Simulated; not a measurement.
# ZrGa3: a listed cell, distorted in several ways

How do energy, forces, pressure and gap of ZrGa3 change under further strains and shifts, swapped elements, distortions that keep the symmetry? Each case is one self-consistent run.

Method: DFT PBEsol, scalar-relativistic, plane waves, PAW.

1 further run of the same task is left out (set aside as unsound or not needed).

### Step 1. Starting point

Symmetry: I4/mmm, No. 139, tetragonal system. Conventional cell: a = 3.971 Å, b = 3.971 Å, c = 8.729 Å, α = 90.00°, β = 90.00°, γ = 90.00°. Around Zr (site symmetry 4/mmm) lie 12 Ga at 2.81 to 2.95 Å. Around Ga (site symmetry 4/mmm) lie 4 Zr at 2.81 Å and 8 Ga at 2.95 Å. Around Ga (site symmetry -4m2) lie 8 Ga at 2.81 to 2.95 Å and 4 Zr at 2.95 Å.

Coordinates:

```cif
data_structure
_symmetry_space_group_name_H-M 'I4/mmm'
_symmetry_Int_Tables_number 139
_cell_length_a 3.9710
_cell_length_b 3.9710
_cell_length_c 8.7290
_cell_angle_alpha 90.000
_cell_angle_beta 90.000
_cell_angle_gamma 90.000
_cell_volume 137.65
loop_
_atom_site_label
_atom_site_type_symbol
_atom_site_symmetry_multiplicity
_atom_site_Wyckoff_symbol
_atom_site_fract_x
_atom_site_fract_y
_atom_site_fract_z
_atom_site_occupancy
Zr1 Zr 2 a 0.00000 0.00000 0.00000 1
Ga1 Ga 2 b 0.50000 0.50000 0.00000 1
Ga2 Ga 4 d 0.00000 0.50000 0.25000 1
```

The structure comes from the Crystallography Open Database.

### Step 2. Substitution of an element, cell strained: Zr → Hf, first probe

What differs from the listed cell: Hf takes all sites of Zr, and lengths are scaled by 1.000 as a first guess of the size; strain xx, yy, zz, yz, xz, xy = +1.5, +1.5, +10.5, +0.0, +0.0, +0.0 %.

input.yaml reads:

```yaml
crystal:
  lattice:
    - [-2.0156796, 2.0156796, 4.8236454]
    - [2.0156796, -2.0156796, 4.8236454]
    - [2.0156796, 2.0156796, -4.8236454]
  atoms:
    - { symbol: Hf, position: [0.0, 0.0, 0.0] }
    - { symbol: Ga, position: [0.5, 0.5, 0.0] }
    - { symbol: Ga, position: [0.75, 0.25, 0.5] }
    - { symbol: Ga, position: [0.25, 0.75, 0.5] }
basis:
  ecutwfc: 420
kpoints:
  mp_grid: { grid: [6, 6, 6] }
hamiltonian:
  xc: pbesol
scf:
  occupations: { method: gaussian, width: 0.1 }
output:
  forces: true
  stress: true
  eigenvalues: true
```

Log:

```text
[... 33 lines left out ...]
SCF 1 converged in 7 iterations: F = -26828.816688 eV  dr2 = 1.53e-8
SCF converged after 7 iterations
Free energy (F): -26828.816688 eV
Harris-Foulkes:  -26828.816688 eV  (|F-HF|=5.58e-9)
Internal energy: -26828.812969 eV  (E = F + TS)
E sigma→0 (E₀):  -26828.814828 eV
Entropy (-TS):   -0.003719 eV (-0.930 meV/atom)
Fermi energy:    12.281748 eV
--- Per-component energies (eV) ---
  E_band       = -162.403974
  E_kinetic    = 762.966683
  E_local      = -11013.563119  (includes V_loc(G=0)·N_el)
  E_nonlocal   = 33.012429
  E_hartree    = 5146.393072
  E_xc         = -500.676704
  E_vxc        = -436.813779  (∫ρ·V_xc dr)
  E_paw        = -12648.592778  (= ΣΔE_a)
  E_vpaw       = 199.213085  (= ΣTr[D̂ρ^β])
  E_aug_tail   = -0.000382  (compensation charges beyond the density's cutoff)
  E_ewald      = -8612.192196
  E_core_change = 3.840025  (= ΣΔE_core)
  E_smearing   = -0.003719  (= −TS)
  E_closure    = 0.000000  (closes the sum)
  Σ components = -26828.816688   (vs F -26828.816688, Δ=0.00e0)
--- Forces (eV/Å), atoms counted from 1 ---
  atom   1  Hf    -0.00000000     0.00000000     0.00000000
  atom   2  Ga    -0.00000000     0.00000000     0.00000000
  atom   3  Ga    -0.00000000    -0.00000000     0.00000000
  atom   4  Ga     0.00000000    -0.00000000     0.00000000
  max |Σ_I F_I| component: 6.94e-18 eV/Å
--- Stress (GPa, compression-positive) ---
      -12.412959       0.000000      -0.000000
        0.000000     -12.412959       0.000000
       -0.000000       0.000000     -14.126409
  P = ⅓ Tr σ = -12.9841 GPa (-129.841 kbar)
--- Band table (eV; the first three rows and the last of 30) ---
  k-point 0: bands = ["-49.9533", "-18.5852", "-18.5852", "-18.5526", "-2.3888", "-2.2941", "-2.2609", "-2.1920", "-2.1920", "-2.1631", "-2.1631", "-2.1531", "-2.1521", "-2.1216", "-2.0459", "-2.0419", "-2.0419", "-2.0252", "-1.9213", "0.0375", "0.0401", "0.0401", "0.0510", "0.0520", "0.0520", "0.0528", "2.1921", "7.6870", "9.6543", "11.1868", "11.3266", "11.3266", "11.7274", "14.2207", "14.2371", "14.2371", "16.0243", "16.0925"]
  k-point 1: bands = ["-49.9530", "-18.5954", "-18.5935", "-18.5512", "-2.3459", "-2.2562", "-2.2336", "-2.2040", "-2.1683", "-2.1665", "-2.1653", "-2.1413", "-2.1354", "-2.1027", "-2.0737", "-2.0728", "-2.0500", "-2.0460", "-1.9701", "0.0387", "0.0413", "0.0414", "0.0510", "0.0512", "0.0518", "0.0541", "2.7524", "8.0849", "9.0586", "9.5224", "10.6878", "11.2317", "11.3486", "14.5951", "14.9351", "15.0632", "15.3913", "15.6549"]
  k-point 2: bands = ["-49.9525", "-18.6121", "-18.6098", "-18.5482", "-2.2972", "-2.2538", "-2.2014", "-2.1999", "-2.1805", "-2.1769", "-2.1527", "-2.1279", "-2.1218", "-2.1126", "-2.1015", "-2.0892", "-2.0595", "-2.0537", "-1.9871", "0.0409", "0.0413", "0.0413", "0.0497", "0.0502", "0.0505", "0.0556", "4.3259", "7.6052", "7.8551", "9.2648", "10.1664", "10.7490", "11.1322", "12.4517", "15.4458", "15.5291", "15.7480", "15.8661"]
  k-point 29: bands = ["-49.9533", "-18.5853", "-18.5853", "-18.5548", "-2.3835", "-2.3277", "-2.2734", "-2.2734", "-2.2291", "-2.1756", "-2.1583", "-2.1467", "-2.0717", "-2.0717", "-2.0512", "-2.0512", "-2.0267", "-1.9959", "-1.9213", "0.0368", "0.0402", "0.0402", "0.0509", "0.0509", "0.0514", "0.0535", "3.6516", "4.2360", "10.0139", "11.6209", "11.6209", "11.9308", "13.8094", "13.8094", "14.2570", "14.8958", "16.4792", "16.6353"]
```

It took 5.1 s on 1 thread of an Arm CPU, shared host; peak memory 0.4 GiB.

### Step 3. Substitution of an element, cell strained: Zr → Hf

input.yaml, as its differences from that of step 2:

```diff
@@ -13,3 +13,3 @@
 kpoints:
-  mp_grid: { grid: [6, 6, 6] }
+  mp_grid: { grid: [14, 14, 14] }
 hamiltonian:
```

Log:

```text
Warning: RAYON_NUM_THREADS=1 ignored (pool sized by the plan → 1); use --threads N
Engine: dft, aarch64-unknown-linux-gnu
Pseudopotentials: kind: paw
Pseudopotential: Hf, paw, valence charge 26, recommended cutoff 420 eV (normal), Hf.paw
Pseudopotential: Ga, paw, valence charge 13, recommended cutoff 420 eV (normal), Ga.paw
Functional definition: PBEsol
  exchange = pbesol_x
  correlation = pbesol_c
Crystal: 4 atoms, lattice volume = 78.393 Å³
Basis set: ecut = 420 eV, 1557 PW (Γ), exchange–correlation on 80×80×80 points (8 copies of the dense FFT grid, shifted against one another)
Bands: 39, of which v1, the nominal top of the filled ones, is band 33 counted from 1 (32 counted from 0)
Symmetry: 16 space group operations
Space group: I4/mmm (ITA 139), of the structure as read, at distance tolerance 4.3e-5 Å
k-points: 244 of 2744
Non-local potential: Hf, projectors of the file, l = 0: 3, l = 1: 2, l = 2: 2, l = 3: 3
Non-local potential: Ga, projectors of the file, l = 0: 2, l = 1: 2, l = 2: 3, l = 3: 1
PAW form: soft (Blöchl's): semilocal exchange-correlation on the pseudo side does not see the compensation charge
PAW frozen core: Hf, regenerated for the run's functional, and the local potential with it (the file was generated under x = pbe(κ = 0.804, μ = 0.2195149727645171), c = pbe(β = 0.06672455060314922))
PAW frozen core: Ga, regenerated for the run's functional, and the local potential with it (the file was generated under x = pbe(κ = 0.804, μ = 0.2195149727645171), c = pbe(β = 0.06672455060314922))
PAW one-centre angular grid: Hf, 590 points (default); XC on 64 Gauss nodes
PAW one-centre angular grid: Ga, 590 points (default); XC on 64 Gauss nodes
Initial density: superposition of atomic densities (neutral atoms: chi_scale 0, normalization atom), corrected by the library's trained network
Initial wavefunctions: pseudopotential atomic-orbital guess
Functional: x = pbesol(κ = 0.804, μ = 0.12345679012345678), c = pbesol(β = 0.046)
SCF iter   1: F=—  HF=-26828.818694 eV  |F-HF|=—  |Δ(HF+E_count)|=         —  Δρ=2.76e-3  dr2=9.12e-3  ethr=1.77e-3  ⟨swp⟩=5.7  Hψ=31850  notcnv=0
preconditioner: auto → Kerker (q_TF=auto, 2.644 Å⁻¹)  [metal: Δε(μ)=0.006 eV  Ē_g=16.167 eV  σ=0.100 eV  W_gap=0.03  n_scr=32 (ndim 8)  ℏωp=33.3 eV  f_vac=0.000  D(μ)=1.06/eV (n_scr^D=2)]
SCF iter   2: F=—  HF=-26828.817047 eV  |F-HF|=—  |Δ(HF+E_count)|=   1.65e-3  Δρ=1.44e-3  dr2=2.14e-3  ethr=1.40e-5  ⟨swp⟩=2.0  Hψ=18488  notcnv=0
SCF iter   3: F=—  HF=-26828.816754 eV  |F-HF|=—  |Δ(HF+E_count)|=   2.93e-4  Δρ=8.49e-4  dr2=8.09e-4  ethr=3.29e-6  ⟨swp⟩=2.4  Hψ=16053  notcnv=0
SCF iter   4: F=—  HF=-26828.816606 eV  |F-HF|=—  |Δ(HF+E_count)|=   1.48e-4  Δρ=1.99e-4  dr2=4.23e-5  ethr=1.25e-6  ⟨swp⟩=2.0  Hψ=10698  notcnv=0
SCF iter   5: F=—  HF=-26828.816602 eV  |F-HF|=—  |Δ(HF+E_count)|=   3.66e-6  Δρ=7.69e-5  dr2=4.92e-6  ethr=6.50e-8  ⟨swp⟩=2.0  Hψ=16798  notcnv=0
SCF iter   6: F=—  HF=-26828.816595 eV  |F-HF|=—  |Δ(HF+E_count)|=   6.67e-6  Δρ=3.45e-5  dr2=6.08e-7  ethr=7.58e-9  ⟨swp⟩=3.0  Hψ=18122  notcnv=0
SCF iter   7: F=—  HF=-26828.816595 eV  |F-HF|=—  |Δ(HF+E_count)|=   1.07e-7  Δρ=1.14e-5  dr2=1.01e-7  ethr=1.54e-10  ⟨swp⟩=8.6  Hψ=46379  notcnv=0
SCF iter   8: F=-26828.816595 eV  HF=-26828.816595 eV  |F-HF|=3.07e-9  |Δ(HF+E_count)|=   2.25e-8  Δρ=2.23e-6  dr2=4.31e-9  ethr=1.54e-10  ⟨swp⟩=4.8  Hψ=34793  notcnv=0
SCF 1 converged in 8 iterations: F = -26828.816595 eV  dr2 = 4.31e-9
SCF converged after 8 iterations
Free energy (F): -26828.816595 eV
Harris-Foulkes:  -26828.816595 eV  (|F-HF|=3.07e-9)
Internal energy: -26828.811248 eV  (E = F + TS)
E sigma→0 (E₀):  -26828.813922 eV
Entropy (-TS):   -0.005347 eV (-1.337 meV/atom)
Fermi energy:    12.395480 eV
--- Per-component energies (eV) ---
  E_band       = -161.903881
  E_kinetic    = 763.061904
  E_local      = -11014.104949  (includes V_loc(G=0)·N_el)
  E_nonlocal   = 32.974935
  E_hartree    = 5146.871667
  E_xc         = -500.723603
  E_vxc        = -436.869809  (∫ρ·V_xc dr)
  E_paw        = -12648.538650  (= ΣΔE_a)
  E_vpaw       = 199.291941  (= ΣTr[D̂ρ^β])
  E_aug_tail   = -0.000382  (compensation charges beyond the density's cutoff)
  E_ewald      = -8612.192196
  E_core_change = 3.840025  (= ΣΔE_core)
  E_smearing   = -0.005347  (= −TS)
  E_closure    = -0.000000  (closes the sum)
  Σ components = -26828.816595   (vs F -26828.816595, Δ=0.00e0)
--- Forces (eV/Å), atoms counted from 1 ---
  atom   1  Hf    -0.00000000     0.00000000    -0.00000000
  atom   2  Ga    -0.00000000     0.00000000    -0.00000000
  atom   3  Ga     0.00000000     0.00000000     0.00000000
  atom   4  Ga    -0.00000000    -0.00000000     0.00000000
  max |Σ_I F_I| component: 7.89e-30 eV/Å
--- Stress (GPa, compression-positive) ---
      -12.556609       0.000000      -0.000000
        0.000000     -12.556609       0.000000
       -0.000000       0.000000     -13.658351
  P = ⅓ Tr σ = -12.9239 GPa (-129.239 kbar)
--- Band table (eV; the first three rows and the last of 244) ---
  k-point 0: bands = ["-49.9218", "-18.5504", "-18.5504", "-18.5312", "-2.4133", "-2.3194", "-2.2754", "-2.2151", "-2.2151", "-2.1536", "-2.1536", "-2.1346", "-2.1233", "-2.0929", "-2.0682", "-2.0487", "-2.0482", "-2.0482", "-1.9469", "0.0670", "0.0759", "0.0759", "0.0809", "0.0809", "0.0810", "0.0818", "2.1883", "7.6952", "9.6517", "11.2086", "11.3194", "11.3194", "11.7107", "14.2508", "14.2561", "14.2561", "16.0287", "16.0792", "16.8805"]
  k-point 1: bands = ["-49.9217", "-18.5525", "-18.5521", "-18.5309", "-2.4035", "-2.3117", "-2.2690", "-2.2188", "-2.2093", "-2.1556", "-2.1541", "-2.1316", "-2.1207", "-2.0902", "-2.0742", "-2.0534", "-2.0532", "-2.0466", "-1.9588", "0.0673", "0.0762", "0.0762", "0.0807", "0.0809", "0.0810", "0.0821", "2.2921", "7.7801", "9.6237", "10.3260", "11.0830", "11.3025", "12.8455", "12.9922", "14.4608", "14.9369", "15.7354", "15.9678", "16.9150"]
  k-point 2: bands = ["-49.9216", "-18.5582", "-18.5566", "-18.5301", "-2.3794", "-2.2902", "-2.2503", "-2.2263", "-2.1929", "-2.1622", "-2.1560", "-2.1250", "-2.1145", "-2.0882", "-2.0850", "-2.0667", "-2.0632", "-2.0523", "-1.9845", "0.0679", "0.0766", "0.0769", "0.0804", "0.0809", "0.0811", "0.0829", "2.6010", "8.0055", "9.3356", "9.5507", "10.8060", "11.2456", "11.7261", "14.1861", "14.9246", "15.0559", "15.4412", "15.7307", "17.0922"]
  k-point 243: bands = ["-49.9218", "-18.5505", "-18.5505", "-18.5334", "-2.4090", "-2.3468", "-2.2813", "-2.2813", "-2.2517", "-2.1649", "-2.1276", "-2.1273", "-2.0949", "-2.0949", "-2.0520", "-2.0400", "-2.0400", "-1.9984", "-1.9469", "0.0664", "0.0759", "0.0759", "0.0799", "0.0799", "0.0813", "0.0825", "3.6348", "4.2522", "10.0181", "11.6132", "11.6132", "11.9316", "13.8238", "13.8238", "14.2878", "14.9020", "16.4881", "16.6384", "16.7828"]
```

It took 44 s on 1 thread of an Arm CPU, shared host; peak memory 0.75 GiB.

### Step 4. A change within the space group

What differs from the listed cell: strain xx, yy, zz, yz, xz, xy = -3.8, -3.8, +2.2, +0.0, +0.0, +0.0 %.

input.yaml, as its differences from that of step 3:

```diff
@@ -2,7 +2,7 @@
   lattice:
-    - [-2.0156796, 2.0156796, 4.8236454]
-    - [2.0156796, -2.0156796, 4.8236454]
-    - [2.0156796, 2.0156796, -4.8236454]
+    - [-1.91100404, 1.91100404, 4.46261396]
+    - [1.91100404, -1.91100404, 4.46261396]
+    - [1.91100404, 1.91100404, -4.46261396]
   atoms:
-    - { symbol: Hf, position: [0.0, 0.0, 0.0] }
+    - { symbol: Zr, position: [0.0, 0.0, 0.0] }
     - { symbol: Ga, position: [0.5, 0.5, 0.0] }
```

Log:

```text
Warning: RAYON_NUM_THREADS=1 ignored (pool sized by the plan → 1); use --threads N
[... 2 set-up lines as earlier in the session ...]
Pseudopotential: Zr, paw, valence charge 12, recommended cutoff 420 eV (normal), Zr.paw
[... 4 set-up lines as earlier in the session ...]
Crystal: 4 atoms, lattice volume = 65.189 Å³
Basis set: ecut = 420 eV, 1299 PW (Γ), exchange–correlation on 72×72×72 points (8 copies of the dense FFT grid, shifted against one another)
Bands: 31, of which v1, the nominal top of the filled ones, is band 26 counted from 1 (25 counted from 0)
[... 1 set-up line as earlier in the session ...]
Space group: I4/mmm (ITA 139), of the structure as read, at distance tolerance 4.0e-5 Å
k-points: 244 of 2744
Non-local potential: Zr, projectors of the file, l = 0: 3, l = 1: 2, l = 2: 2, l = 3: 2
[... 2 set-up lines as earlier in the session ...]
PAW frozen core: Zr, regenerated for the run's functional, and the local potential with it (the file was generated under x = pbe(κ = 0.804, μ = 0.2195149727645171), c = pbe(β = 0.06672455060314922))
[... 1 set-up line as earlier in the session ...]
PAW one-centre angular grid: Zr, 590 points (default); XC on 64 Gauss nodes
[... 4 set-up lines as earlier in the session ...]
SCF iter   1: F=—  HF=-15360.380515 eV  |F-HF|=—  |Δ(HF+E_count)|=         —  Δρ=3.95e-3  dr2=8.15e-3  ethr=1.77e-3  ⟨swp⟩=5.5  Hψ=33067  notcnv=0
preconditioner: auto → Kerker (q_TF=auto, 2.619 Å⁻¹)  [metal: Δε(μ)=0.025 eV  Ē_g=16.216 eV  σ=0.100 eV  W_gap=0.14  n_scr=14 (ndim 8)  ℏωp=32.2 eV  f_vac=0.000  D(μ)=0.86/eV (n_scr^D=2)]
SCF iter   2: F=—  HF=-15360.378014 eV  |F-HF|=—  |Δ(HF+E_count)|=   2.50e-3  Δρ=1.78e-3  dr2=2.05e-3  ethr=1.60e-5  ⟨swp⟩=2.0  Hψ=13367  notcnv=0
SCF iter   3: F=—  HF=-15360.377560 eV  |F-HF|=—  |Δ(HF+E_count)|=   4.55e-4  Δρ=9.23e-4  dr2=5.47e-4  ethr=4.03e-6  ⟨swp⟩=3.0  Hψ=13622  notcnv=0
SCF iter   4: F=—  HF=-15360.377415 eV  |F-HF|=—  |Δ(HF+E_count)|=   1.45e-4  Δρ=2.93e-4  dr2=9.92e-5  ethr=1.07e-6  ⟨swp⟩=2.3  Hψ=12423  notcnv=0
SCF iter   5: F=—  HF=-15360.377391 eV  |F-HF|=—  |Δ(HF+E_count)|=   2.39e-5  Δρ=4.30e-5  dr2=1.49e-6  ethr=1.94e-7  ⟨swp⟩=2.0  Hψ=8857  notcnv=0
SCF iter   6: F=-15360.377391 eV  HF=-15360.377391 eV  |F-HF|=2.53e-8  |Δ(HF+E_count)|=   1.77e-7  Δρ=7.90e-6  dr2=4.96e-8  ethr=1.96e-10  ⟨swp⟩=6.2  Hψ=37476  notcnv=0
SCF 1 converged in 6 iterations: F = -15360.377391 eV  dr2 = 4.96e-8
SCF converged after 6 iterations
Free energy (F): -15360.377391 eV
Harris-Foulkes:  -15360.377391 eV  (|F-HF|=2.53e-8)
Internal energy: -15360.373057 eV  (E = F + TS)
E sigma→0 (E₀):  -15360.375224 eV
Entropy (-TS):   -0.004334 eV (-1.084 meV/atom)
Fermi energy:    13.544843 eV
--- Per-component energies (eV) ---
  E_band       = -49.730450
  E_kinetic    = 687.707133
  E_local      = -5501.979318  (includes V_loc(G=0)·N_el)
  E_nonlocal   = 1353.815272
  E_hartree    = 2543.276621
  E_xc         = -371.740391
  E_vxc        = -371.980329  (∫ρ·V_xc dr)
  E_paw        = -8741.990435  (= ΣΔE_a)
  E_vpaw       = -1303.839632  (= ΣTr[D̂ρ^β])
  E_aug_tail   = -0.000327  (compensation charges beyond the density's cutoff)
  E_ewald      = -5332.216266
  E_core_change = 2.754654  (= ΣΔE_core)
  E_smearing   = -0.004334  (= −TS)
  E_closure    = -0.000000  (closes the sum)
  Σ components = -15360.377391   (vs F -15360.377391, Δ=0.00e0)
--- Forces (eV/Å), atoms counted from 1 ---
  atom   1  Zr     0.00000000    -0.00000000    -0.00000000
  atom   2  Ga     0.00000000     0.00000000     0.00000000
  atom   3  Ga     0.00000000    -0.00000000     0.00000000
  atom   4  Ga    -0.00000000     0.00000000    -0.00000000
  max |Σ_I F_I| component: 6.94e-18 eV/Å
--- Stress (GPa, compression-positive) ---
        3.972057       0.000000       0.000000
        0.000000       3.972057      -0.000000
        0.000000      -0.000000       3.917677
  P = ⅓ Tr σ = 3.9539 GPa (39.539 kbar)
--- Band table (eV; the first three rows and the last of 244) ---
  k-point 0: bands = ["-34.6867", "-12.8350", "-12.8350", "-12.8118", "-1.3092", "-1.1777", "-1.1522", "-1.0187", "-1.0187", "-1.0032", "-1.0030", "-1.0030", "-0.9810", "-0.9466", "-0.8040", "-0.7922", "-0.7922", "-0.7627", "-0.6131", "2.5437", "9.0905", "10.7150", "11.9625", "12.1173", "12.1173", "13.6760", "15.5383", "15.9797", "15.9797", "17.8197", "18.5452"]
  k-point 1: bands = ["-34.6861", "-12.8433", "-12.8404", "-12.8109", "-1.2950", "-1.1664", "-1.1417", "-1.0267", "-1.0150", "-1.0049", "-1.0030", "-0.9955", "-0.9695", "-0.9401", "-0.8137", "-0.8016", "-0.7880", "-0.7702", "-0.6315", "2.6624", "9.1854", "10.5645", "11.3907", "11.8777", "12.2712", "14.3603", "14.5679", "16.1735", "16.7151", "17.3211", "18.5033"]
  k-point 2: bands = ["-34.6843", "-12.8650", "-12.8555", "-12.8082", "-1.2612", "-1.1350", "-1.1116", "-1.0405", "-1.0107", "-1.0037", "-1.0028", "-0.9791", "-0.9397", "-0.9266", "-0.8322", "-0.8272", "-0.7945", "-0.7911", "-0.6731", "3.0139", "9.4344", "10.2804", "10.3857", "11.6896", "12.5164", "12.9734", "15.9888", "16.6264", "16.8447", "17.2026", "18.1378"]
  k-point 243: bands = ["-34.6864", "-12.8350", "-12.8350", "-12.8292", "-1.2941", "-1.2444", "-1.1792", "-1.1792", "-1.0852", "-1.0693", "-1.0177", "-0.9454", "-0.8369", "-0.8369", "-0.8015", "-0.8015", "-0.7645", "-0.7294", "-0.6131", "4.1768", "5.1370", "11.0425", "12.7060", "12.7060", "13.3998", "15.0164", "15.0164", "15.5814", "17.3745", "18.5201", "18.7883"]
```

It took 23 s on 1 thread of an Arm CPU, shared host; peak memory 0.62 GiB.

(Part 1 of 2 ends here.)
